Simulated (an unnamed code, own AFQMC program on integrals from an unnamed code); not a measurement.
**The silicon atom (triplet): AFQMC on the coupled-cluster ladder, def2-TZVP**

Aim: compute the silicon atom (triplet) with auxiliary-field quantum Monte Carlo on the same integrals as coupled cluster, and set the energies side by side.

Computed with the unnamed code, Gaussian basis, and an in-house AFQMC program on its integrals; all values are calculated. Level: def2-TZVP, frozen cores.

Plan: Full CI; PBE (unrestricted); r2SCAN (unrestricted); PBE0 (unrestricted); CCSD(T) on UHF; B3LYP (unrestricted); wB97M-V (unrestricted); B2PLYP (unrestricted); Full CI; Full CI (quintet); CCSDT(Q) on UHF; Phaseless AFQMC, CISD trial on UHF; Phaseless AFQMC, single-determinant trial on UHF.

1 further run of the same task is left out (it didn't finish).

### Step 1. The atom

A free atom, in its lowest state of this spin that the program finds.

1 atom, charge 0, spin multiplicity 3.

### Step 2. Full CI

The input, in.yaml:

```yaml
crystal:
  periodic: [false, false, false]
  atoms:
    - {symbol: Si, position_ang: [0.000000, 0.000000, 0.000000]}
basis:
  gaussian: {orbitals: def2-TZVP}
magnetization: {spin_polarized: false, initial_magnetization: 2}
correlation: {method: fci, electrons: outside_noble_gas}
```

The run is started by

```sh
$ dft run in.yaml --threads 1 --pin off --events-out ev --progress --plain --max-ram 15360MiB --backend cuda --devices 0, --max-vram 18GiB
```

The log of the run:

```text
Functional definition: HF
  name "HF"
  cite "Fock, Z. Phys. 61, 126 (1930) doi:10.1007/BF01340294"
  parent pbe
  exchange = exact_x
  correlation = 0
332 factors; integrals over basis functions are off by at most 2.5e-8 eV
mean field evaluation 1: about -7859.6290 eV, gradient 3.8e0 eV
mean field evaluation 2: about -7859.6290 eV, gradient 3.8e0 eV
mean field evaluation 4: about -7859.9123 eV, gradient 4.7e-1 eV
mean field evaluation 8: about -7859.9155 eV, gradient 3.2e-3 eV
mean field evaluation 16: about -7859.9155 eV, gradient 6.1e-4 eV
mean field evaluation 32: about -7859.9155 eV, gradient 6.0e-3 eV
mean field -7859.91552859 eV, -288.8465680336 hartree, gradient 4.1e-6 eV, S^2 2.000000; 3 other end points of the search recorded, 0 dependent functions left out
mean field evaluation 64: about -7860.0305 eV, gradient 1.7e-2 eV
5 core orbitals not correlated: weight in the atoms' cores, before any rotation towards them, 1.000 or more for the frozen orbitals, at most 0.000 for the correlated occupied ones
reference -7859.91552859 eV, -288.8465680336 hartree; 3, 1 occupied and 29, 31 virtual orbitals, 332 factors
state -7862.11800312 eV, -288.9275074796 hartree
Total energy: -7862.11800312 eV, -288.9275074796 hartree
```

It took 4 s on 1 × NVIDIA H100 80GB HBM3 with 1 thread of AMD EPYC 7R13 (Zen 3), shared host.

From the report: 30,576 determinants, symmetry B2g.

### Step 3. PBE (unrestricted)

The input, in.yaml:

```yaml
crystal:
  periodic: [false, false, false]
  atoms:
    - {symbol: Si, position_ang: [0.000000, 0.000000, 0.000000]}
basis:
  gaussian: {orbitals: def2-TZVP}
magnetization: {spin_polarized: true, initial_magnetization: 2}
hamiltonian: {xc: {name: PBE}}
output: {orbitals: {seedname: orbitals}}
```

The run is started by

```sh
$ dft run in.yaml --threads 1 --pin off --events-out ev --progress --plain --max-ram 5120MiB --backend cpu
```

The log of the run:

```text
Functional definition: PBE
  name "PBE"
  cite "Perdew, Burke & Ernzerhof, Phys. Rev. Lett. 77, 3865 (1996) doi:10.1103/PhysRevLett.77.3865"
  parent pbe
  parameter kappa = 0.804
  parameter beta = 0.06672455060314922
  exchange = pbe_x(kappa = kappa, mu = beta*pi^2/3)
  correlation = pbe_c(beta = beta)
252 factors; their error is unknown
mean field evaluation 1: about -7870.0456 eV, gradient 3.2e0 eV
mean field evaluation 2: about -7870.1383 eV, gradient 2.0e0 eV
mean field evaluation 4: about -7870.1601 eV, gradient 6.6e-2 eV
mean field evaluation 8: about -7870.1547 eV, gradient 2.8e-4 eV
mean field evaluation 16: about -7870.1547 eV, gradient 7.5e-5 eV
mean field -7870.15467774 eV, -289.2228498246 hartree, gradient 1.5e-5 eV, S^2 2.003916; 2 other end points of the search recorded, 0 dependent functions left out
reference -7870.15470198 eV, -289.2228507152 hartree; 8, 6 occupied and 29, 31 virtual orbitals, 252 factors
Total energy: -7870.15470198 eV, -289.2228507152 hartree
```

Wall time 0.58 s (1 thread of AMD EPYC 7R13 (Zen 3), shared host).

From the report: ⟨S²⟩ of the determinant 2.004 (pure triplet: 2.00).

### Step 4. r2SCAN (unrestricted)

Edit in.yaml of step 3 so:

```diff
@@ -7,3 +7,2 @@
 magnetization: {spin_polarized: true, initial_magnetization: 2}
-hamiltonian: {xc: {name: PBE}}
-output: {orbitals: {seedname: orbitals}}
+hamiltonian: {xc: {name: r2SCAN}}
```

Same command.

The log of the run:

```text
Functional definition: r2SCAN
  name "r2SCAN"
  cite "Furness, Kaplan, Ning, Perdew & Sun, J. Phys. Chem. Lett. 11, 8208 (2020) doi:10.1021/acs.jpclett.0c02405"
  cite "Furness, Kaplan, Ning, Perdew & Sun, J. Phys. Chem. Lett. 11, 9248 (2020) doi:10.1021/acs.jpclett.0c03077"
  parent r2scan
  parameter k0 = 0.174
  parameter k1 = 0.065
  parameter a1 = 4.9479
  exchange = r2scan_x(k0 = k0, k1 = k1, a1 = a1)
  correlation = r2scan_c
252 factors; their error is unknown
mean field evaluation 1: about -7873.2634 eV, gradient 3.3e0 eV
mean field evaluation 2: about -7873.3702 eV, gradient 1.5e0 eV
mean field evaluation 4: about -7873.3811 eV, gradient 6.6e-2 eV
mean field evaluation 8: about -7873.3753 eV, gradient 1.0e-3 eV
mean field evaluation 16: about -7873.3753 eV, gradient 3.3e-2 eV
mean field -7873.37528475 eV, -289.3412049490 hartree, gradient 1.2e-5 eV, S^2 2.009725; 1 other end points of the search recorded, 0 dependent functions left out
reference -7873.37529418 eV, -289.3412052958 hartree; 8, 6 occupied and 29, 31 virtual orbitals, 252 factors
Total energy: -7873.37529418 eV, -289.3412052958 hartree
```

It took 0.94 s on 1 thread of AMD EPYC 7R13 (Zen 3), shared host.

From the report: ⟨S²⟩ of the determinant 2.010 (pure triplet: 2.00).

### Step 5. PBE0 (unrestricted)

Edit in.yaml of step 4 so:

```diff
@@ -7,2 +7,3 @@
 magnetization: {spin_polarized: true, initial_magnetization: 2}
-hamiltonian: {xc: {name: r2SCAN}}
+hamiltonian: {xc: {name: PBE0}}
+output: {orbitals: {seedname: orbitals}}
```

Same command.

The log of the run:

```text
Functional definition: PBE0
  name "PBE0"
  cite "Adamo & Barone, J. Chem. Phys. 110, 6158 (1999) doi:10.1063/1.478522"
  cite "Perdew, Burke & Ernzerhof, Phys. Rev. Lett. 77, 3865 (1996) doi:10.1103/PhysRevLett.77.3865"
  parent pbe
  parameter a = 0.25
  parameter kappa = 0.804
  parameter beta = 0.06672455060314922
  exchange = (1 - a)*pbe_x(kappa = kappa, mu = beta*pi^2/3) + a*exact_x
  correlation = pbe_c(beta = beta)
268 factors; their error is unknown
mean field evaluation 1: about -7870.7702 eV, gradient 2.6e0 eV
mean field evaluation 2: about -7870.8389 eV, gradient 9.8e-1 eV
mean field evaluation 4: about -7870.8442 eV, gradient 4.8e-2 eV
mean field evaluation 8: about -7870.8780 eV, gradient 6.0e-4 eV
mean field -7870.87800681 eV, -289.2494316774 hartree, gradient 4.9e-5 eV, S^2 2.005625; 0 other end points of the search recorded, 0 dependent functions left out
reference -7870.87802510 eV, -289.2494323496 hartree; 8, 6 occupied and 29, 31 virtual orbitals, 268 factors
Total energy: -7870.87802510 eV, -289.2494323496 hartree
```

Wall time 0.27 s (1 thread of AMD EPYC 7R13 (Zen 3), shared host).

From the report: ⟨S²⟩ of the determinant 2.006 (pure triplet: 2.00).

### Step 6. CCSD(T) on UHF

Edit in.yaml of step 5 so:

```diff
@@ -7,3 +7,2 @@
 magnetization: {spin_polarized: true, initial_magnetization: 2}
-hamiltonian: {xc: {name: PBE0}}
-output: {orbitals: {seedname: orbitals}}
+correlation: {method: ccsd_t, electrons: outside_noble_gas, hamiltonian_folder: ham}
```

The run is started by

```sh
$ dft run in.yaml --threads 1 --pin off --events-out ev --progress --plain --max-ram 15360MiB --backend cuda --devices 0, --max-vram 18GiB
```

The log of the run:

```text
Functional definition: HF
  name "HF"
  cite "Fock, Z. Phys. 61, 126 (1930) doi:10.1007/BF01340294"
  parent pbe
  exchange = exact_x
  correlation = 0
214 factors; integrals over basis functions are off by at most 2.1e-4 eV
mean field evaluation 1: about -7859.7957 eV, gradient 4.0e0 eV
mean field evaluation 2: about -7859.8015 eV, gradient 4.0e0 eV
mean field evaluation 4: about -7860.0299 eV, gradient 2.6e-1 eV
mean field evaluation 8: about -7860.0305 eV, gradient 2.9e-3 eV
mean field evaluation 16: about -7860.0290 eV, gradient 3.5e-1 eV
mean field evaluation 32: about -7860.0305 eV, gradient 1.6e-2 eV
mean field evaluation 64: about -7860.0305 eV, gradient 2.1e-6 eV
mean field -7860.03050877 eV, -288.8507934774 hartree, gradient 3.0e-6 eV, S^2 2.015098; 6 other end points of the search recorded, 0 dependent functions left out
5 core orbitals not correlated: weight in the atoms' cores, before any rotation towards them, 1.000 or more for the frozen orbitals, at most 0.000 for the correlated occupied ones
reference -7860.03050877 eV, -288.8507934774 hartree; 3, 1 occupied and 29, 31 virtual orbitals, 214 factors
second order -1.49425777 eV of doubles, -0.00000000 eV of singles
cycle   1  -1.83926293 eV  change   -3.5e-1 eV  update   5.6e-2
cycle   2  -1.98746648 eV  change   -1.5e-1 eV  update   2.2e-2
cycle   3  -1.99909571 eV  change   -1.2e-2 eV  update   5.8e-3
cycle   4  -2.00133837 eV  change   -2.2e-3 eV  update   1.3e-3
cycle   5  -2.00050308 eV  change    8.4e-4 eV  update   2.4e-4
cycle   6  -2.00095861 eV  change   -4.6e-4 eV  update   6.2e-5
cycle   7  -2.00083335 eV  change    1.3e-4 eV  update   1.5e-5
cycle   8  -2.00085519 eV  change   -2.2e-5 eV  update   3.0e-6
cycle   9  -2.00085500 eV  change    1.8e-7 eV  update   5.4e-7
perturbative correction -0.06586646 eV, -0.0024205477 hartree
Total energy: -7862.09723024 eV, -288.9267440903 hartree
```

It took 1.8 s on 1 × NVIDIA H100 80GB HBM3 with 1 thread of AMD EPYC 7R13 (Zen 3), shared host.

From the report: ⟨S²⟩ of the determinant 2.015 (pure triplet: 2.00); correlation -2.0667 eV; T1 0.012; largest double amplitude 0.10.

This run also writes the integrals to the folder ham.

### Step 7. B3LYP (unrestricted)

Edit in.yaml of step 6 so:

```diff
@@ -7,2 +7,2 @@
 magnetization: {spin_polarized: true, initial_magnetization: 2}
-correlation: {method: ccsd_t, electrons: outside_noble_gas, hamiltonian_folder: ham}
+hamiltonian: {xc: {name: B3LYP}}
```

The run is started by

```sh
$ dft run in.yaml --threads 1 --pin off --events-out ev --progress --plain --max-ram 5120MiB --backend cpu
```

The log of the run:

```text
Functional definition: B3LYP
  name "B3LYP"
  cite "Stephens, Devlin, Chabalowski & Frisch, J. Phys. Chem. 98, 11623 (1994) doi:10.1021/j100096a001"
  cite "Becke, Phys. Rev. A 38, 3098 (1988) doi:10.1103/PhysRevA.38.3098"
  cite "Lee, Yang & Parr, Phys. Rev. B 37, 785 (1988) doi:10.1103/PhysRevB.37.785"
  cite "Vosko, Wilk & Nusair, Can. J. Phys. 58, 1200 (1980) doi:10.1139/p80-159"
  parameter a0 = 0.2
  parameter ax = 0.72
  parameter ac = 0.81
  exchange = (1 - a0 - ax)*slater_x + ax*b88_x + a0*exact_x
  correlation = (1 - ac)*vwn_rpa_c + ac*lyp_c
261 factors; their error is unknown
mean field evaluation 1: about -7874.6573 eV, gradient 2.8e0 eV
mean field evaluation 2: about -7874.7249 eV, gradient 1.4e0 eV
mean field evaluation 4: about -7874.7327 eV, gradient 5.3e-2 eV
mean field evaluation 8: about -7874.7587 eV, gradient 2.8e-4 eV
mean field evaluation 16: about -7874.7587 eV, gradient 1.3e-4 eV
mean field -7874.75867299 eV, -289.3920435292 hartree, gradient 1.9e-5 eV, S^2 2.003923; 1 other end points of the search recorded, 0 dependent functions left out
reference -7874.75881039 eV, -289.3920485787 hartree; 8, 6 occupied and 29, 31 virtual orbitals, 261 factors
Total energy: -7874.75881039 eV, -289.3920485787 hartree
```

Wall time 0.43 s (1 thread of AMD EPYC 7R13 (Zen 3), shared host).

From the report: ⟨S²⟩ of the determinant 2.004 (pure triplet: 2.00).

### Step 8. wB97M-V (unrestricted)

Edit in.yaml of step 7 so:

```diff
@@ -7,2 +7,3 @@
 magnetization: {spin_polarized: true, initial_magnetization: 2}
-hamiltonian: {xc: {name: B3LYP}}
+hamiltonian: {xc: {name: wB97M-V}}
+output: {orbitals: {seedname: orbitals}}
```

Launched as before.

The log of the run:

```text
Functional definition: wB97M-V
  name "wB97M-V"
  cite "Mardirossian & Head-Gordon, J. Chem. Phys. 144, 214110 (2016) doi:10.1063/1.4952647"
  cite "Becke, J. Chem. Phys. 107, 8554 (1997) doi:10.1063/1.475007"
  cite "Vydrov & Van Voorhis, J. Chem. Phys. 133, 244103 (2010) doi:10.1063/1.3521275"
  # Of w^i u^j: cxij and so on, Table III.
  parameter omega = 0.3/bohr
  parameter cx = 0.15
  parameter cx01 = 1.007
  parameter cx10 = 0.259
  parameter css00 = 0.443
  parameter css04 = -1.437
  parameter css10 = -4.535
  parameter css20 = -3.390
  parameter css43 = 4.278
  parameter cos00 = 1.000
  parameter cos10 = 1.358
  parameter cos20 = 2.924
  parameter cos21 = -8.812
  parameter cos60 = -1.390
  parameter cos61 = 9.142
  parameter b = 6.0
  parameter c = 0.01
  gx(w, u) = 1 - cx + cx01*u + cx10*w
  gss(w, u) = css00 + css04*u^4 + css10*w + css20*w^2 + css43*w^4*u^3
  gos(w, u) = cos00 + cos10*w + (cos20 + cos21*u)*w^2 + (cos60 + cos61*u)*w^6
  exchange = spin_sum(e_x_unif_sr(omega)*gx(b97_w, b97_u_x)) + cx*exact_x_sr(omega) + exact_x_lr(omega)
  correlation = spin_sum(e_c_pw_mod_same_spin*gss(b97_w, b97_u_same))
      + integral(e_c_pw_mod_opposite_spin*gos(b97_w_opposite, b97_u_opposite)) + vv10(b, c)
252 factors; their error is unknown
52 factors; integrals over basis functions are off by at most 1.4e-4 eV
mean field evaluation 1: about -7873.6185 eV, gradient 2.0e0 eV
mean field evaluation 2: about -7873.6602 eV, gradient 4.8e-1 eV
mean field evaluation 4: about -7873.6639 eV, gradient 1.1e-1 eV
mean field evaluation 8: about -7873.6821 eV, gradient 7.4e-4 eV
mean field -7873.68205484 eV, -289.3524785420 hartree, gradient 6.1e-5 eV, S^2 2.001470; 0 other end points of the search recorded, 0 dependent functions left out
reference -7873.68207846 eV, -289.3524794102 hartree; 8, 6 occupied and 29, 31 virtual orbitals, 252 factors
Total energy: -7873.68207846 eV, -289.3524794102 hartree
```

Wall time 0.88 s (1 thread of AMD EPYC 7R13 (Zen 3), shared host).

From the report: ⟨S²⟩ of the determinant 2.001 (pure triplet: 2.00).

### Step 9. B2PLYP (unrestricted)

Edit in.yaml of step 8 so:

```diff
@@ -7,3 +7,3 @@
 magnetization: {spin_polarized: true, initial_magnetization: 2}
-hamiltonian: {xc: {name: wB97M-V}}
-output: {orbitals: {seedname: orbitals}}
+hamiltonian: {xc: {name: B2PLYP}}
+correlation: {electrons: outside_noble_gas}
```

The command is unchanged.

The log of the run:

```text
Functional definition: B2PLYP
  name "B2PLYP"
  cite "Grimme, J. Chem. Phys. 124, 034108 (2006) doi:10.1063/1.2148954"
  cite "Becke, Phys. Rev. A 38, 3098 (1988) doi:10.1103/PhysRevA.38.3098"
  cite "Lee, Yang & Parr, Phys. Rev. B 37, 785 (1988) doi:10.1103/PhysRevB.37.785"
  parameter a = 0.53
  parameter c = 0.27
  exchange = (1 - a)*b88_x + a*exact_x
  correlation = (1 - c)*lyp_c + c*(mp2_os + mp2_ss)
214 factors; integrals over basis functions are off by at most 2.1e-4 eV
mean field evaluation 1: about -7870.3610 eV, gradient 2.7e0 eV
mean field evaluation 2: about -7870.3659 eV, gradient 2.7e0 eV
mean field evaluation 4: about -7870.4518 eV, gradient 2.7e-1 eV
mean field evaluation 8: about -7870.4522 eV, gradient 3.7e-4 eV
mean field -7870.45224909 eV, -289.2337853698 hartree, gradient 2.0e-6 eV, S^2 2.007233; 0 other end points of the search recorded, 0 dependent functions left out
5 core orbitals not correlated: weight in the atoms' cores, before any rotation towards them, 1.000 or more for the frozen orbitals, at most 0.000 for the correlated occupied ones
reference -7870.45233600 eV, -289.2337885639 hartree; 3, 1 occupied and 29, 31 virtual orbitals, 214 factors
second order -1.93200341 eV of doubles, -0.00000000 eV of singles
Total energy: -7870.97397692 eV, -289.2529585142 hartree
```

Run time: 0.36 s. Hardware: 1 thread of AMD EPYC 7R13 (Zen 3), shared host.

From the report: ⟨S²⟩ of the determinant 2.007 (pure triplet: 2.00).

### Step 10. Full CI

The input, in.yaml:

```yaml
hamiltonian:
  integrals:
    folder: ../ham
correlation: {method: fci}
```

The run is started by

```sh
$ dft run in.yaml --threads 1 --pin off --events-out ev --progress --plain --max-ram 15360MiB --backend cuda --devices 0, --max-vram 18GiB
```

The log of the run:

```text
Functional definition: HF
  name "HF"
  cite "Fock, Z. Phys. 61, 126 (1930) doi:10.1007/BF01340294"
  parent pbe
  exchange = exact_x
  correlation = 0
reference -7860.03050877 eV, -288.8507934774 hartree; 3, 1 occupied and 29, 31 virtual orbitals, 214 factors
state -7862.12011432 eV, -288.9275850647 hartree
Total energy: -7862.12011432 eV, -288.9275850647 hartree
```

Wall time 3 s (1 × NVIDIA H100 80GB HBM3 with 1 thread of AMD EPYC 7R13 (Zen 3), shared host).

From the report: 19,784 determinants.

### Step 11. Full CI (quintet)

The input, in.yaml:

```yaml
crystal:
  periodic: [false, false, false]
  atoms:
    - {symbol: Si, position_ang: [0.000000, 0.000000, 0.000000]}
basis:
  gaussian: {orbitals: def2-TZVP}
magnetization: {spin_polarized: false, initial_magnetization: 4}
correlation: {method: fci, electrons: outside_noble_gas}
```

Launched as before.

The log of the run:

```text
Functional definition: HF
  name "HF"
  cite "Fock, Z. Phys. 61, 126 (1930) doi:10.1007/BF01340294"
  parent pbe
  exchange = exact_x
  correlation = 0
332 factors; integrals over basis functions are off by at most 2.5e-8 eV
mean field evaluation 1: about -7856.2010 eV, gradient 8.6e0 eV
mean field evaluation 2: about -7856.2010 eV, gradient 8.6e0 eV
mean field evaluation 4: about -7857.3903 eV, gradient 3.4e-1 eV
mean field evaluation 8: about -7857.4197 eV, gradient 2.6e-6 eV
mean field -7857.41966750 eV, -288.7548468301 hartree, gradient 1.8e-6 eV, S^2 6.000000; 0 other end points of the search recorded, 0 dependent functions left out
mean field evaluation 16: about -7857.2721 eV, gradient 3.6e0 eV
5 core orbitals not correlated: weight in the atoms' cores, before any rotation towards them, 1.000 or more for the frozen orbitals, at most 0.000 for the correlated occupied ones
reference -7857.41966750 eV, -288.7548468301 hartree; 4, 0 occupied and 28, 32 virtual orbitals, 332 factors
state -7858.23659719 eV, -288.7848684427 hartree
Total energy: -7858.23659719 eV, -288.7848684427 hartree
```

It took 2.4 s on 1 × NVIDIA H100 80GB HBM3 with 1 thread of AMD EPYC 7R13 (Zen 3), shared host.

From the report: 4,639 determinants, symmetry Au.

### Step 12. CCSDT(Q) on UHF

The input, in.yaml:

```yaml
crystal:
  periodic: [false, false, false]
  atoms:
    - {symbol: Si, position_ang: [0.000000, 0.000000, 0.000000]}
basis:
  gaussian: {orbitals: def2-TZVP}
magnetization: {spin_polarized: true, initial_magnetization: 2}
correlation: {method: ccsdt_q, electrons: outside_noble_gas}
```

Launched as before.

The log of the run:

```text
Functional definition: HF
  name "HF"
  cite "Fock, Z. Phys. 61, 126 (1930) doi:10.1007/BF01340294"
  parent pbe
  exchange = exact_x
  correlation = 0
332 factors; integrals over basis functions are off by at most 2.5e-8 eV
mean field evaluation 1: about -7859.7981 eV, gradient 4.0e0 eV
mean field evaluation 2: about -7859.8020 eV, gradient 4.0e0 eV
mean field evaluation 4: about -7860.0291 eV, gradient 2.5e-1 eV
mean field evaluation 8: about -7860.0305 eV, gradient 2.9e-3 eV
mean field evaluation 16: about -7860.0291 eV, gradient 3.4e-1 eV
mean field evaluation 32: about -7860.0305 eV, gradient 1.7e-2 eV
mean field evaluation 64: about -7860.0305 eV, gradient 2.2e-6 eV
mean field -7860.03050916 eV, -288.8507934917 hartree, gradient 2.4e-6 eV, S^2 2.015098; 6 other end points of the search recorded, 0 dependent functions left out
5 core orbitals not correlated: weight in the atoms' cores, before any rotation towards them, 1.000 or more for the frozen orbitals, at most 0.000 for the correlated occupied ones
reference -7860.03050916 eV, -288.8507934917 hartree; 3, 1 occupied and 29, 31 virtual orbitals, 332 factors
second order -1.49425927 eV of doubles, -0.00000000 eV of singles
cycle   1  -1.83926271 eV  change   -3.5e-1 eV  update   6.0e-2
cycle   2  -2.07657973 eV  change   -2.4e-1 eV  update   2.8e-2
cycle   3  -2.08524895 eV  change   -8.7e-3 eV  update   5.3e-3
cycle   4  -2.08917057 eV  change   -3.9e-3 eV  update   1.4e-3
cycle   5  -2.08736292 eV  change    1.8e-3 eV  update   4.6e-4
cycle   6  -2.08753299 eV  change   -1.7e-4 eV  update   1.1e-4
cycle   7  -2.08753636 eV  change   -3.4e-6 eV  update   2.5e-5
cycle   8  -2.08753133 eV  change    5.0e-6 eV  update   6.1e-6
cycle   9  -2.08753766 eV  change   -6.3e-6 eV  update   2.1e-6
cycle  10  -2.08753581 eV  change    1.8e-6 eV  update   9.0e-7
cycle  11  -2.08753592 eV  change   -1.1e-7 eV  update   3.5e-7
perturbative correction -0.00161974 eV, -0.0000595244 hartree
Total energy: -7862.11966483 eV, -288.9275685462 hartree
```

It took 1.6 s on 1 × NVIDIA H100 80GB HBM3 with 1 thread of AMD EPYC 7R13 (Zen 3), shared host.

From the report: ⟨S²⟩ of the determinant 2.015 (pure triplet: 2.00); correlation -2.0892 eV; T1 0.011; largest double amplitude 0.10.

(Continued in part 2 of 2.)
